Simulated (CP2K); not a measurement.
**InAg under changes of volume**

One of the cells (20.797 Å³/atom); the others are scaled copies at fixed shape and fractional positions:

```
In Ag
1.0
     3.46479    0.00000    0.00000
     0.00000    3.46479    0.00000
     0.00000    0.00000    3.46479
In Ag
1 1
Cartesian
  1.7324 1.7324 1.7324
  0.0000 0.0000 0.0000
```

The cell comes from a database or a generator and needn't be the stable form of this composition.

| Property | Result |
| --- | --- |
| Program | CP2K 2026.2 |
| Functional | r2SCAN |
| Potentials or basis | POTENTIAL_UZH In GTH-SCAN-q13, Ag GTH-SCAN-q11; TZVP-MOLOPT-SCAN-GTH basis |
| Density cutoff | 9184 eV |
| k mesh | 8 × 8 × 8 |
| Occupations | fermi-dirac, width 0.05 eV |
| Spin | no spin polarisation |

```tsv
volume (Å³/atom)	energy over the lowest point (meV/atom)	pressure (GPa)
19.549	15.83	4.6
19.965	5.96	2.8
20.381	0.68	1.2
20.797	0.00	-0.4
21.213	2.84	-1.7
21.629	8.74	-2.7
22.045	?	?
```

Question: What does the run at 22.045 Å³/atom give?

Answer: Energy over the lowest point 17.18 meV/atom; pressure -3.6 GPa.

Worked out: A Birch-Murnaghan fit of order 3 (a polynomial in V^(-2/3)) to the other rows has its minimum at 20.67 Å³/atom with B0 = V·E''(V) = 73 GPa and B' = 6.5. It gives 17.39 meV/atom at 22.045 Å³/atom, against the run's 17.18, and -dE/dV = -3.8 GPa, against -3.6.

Energies are extrapolated to zero smearing.

Caveats: the basis of atomic orbitals isn't converged, which shifts pressures, moduli and gaps.

Time and hardware: 7 timed runs behind this (r2SCAN single point; inputs of 2 atoms) needed 2.4 to 3.9 min of wall time each (median 3 min), on one thread of Intel Xeon 6975P-C (Granite Rapids). Launch command: `OMP_NUM_THREADS=1 cp2k.psmp -i inag_eos.inp -o inag_eos.out`. The hosts were shared with other jobs, which can slow a run.
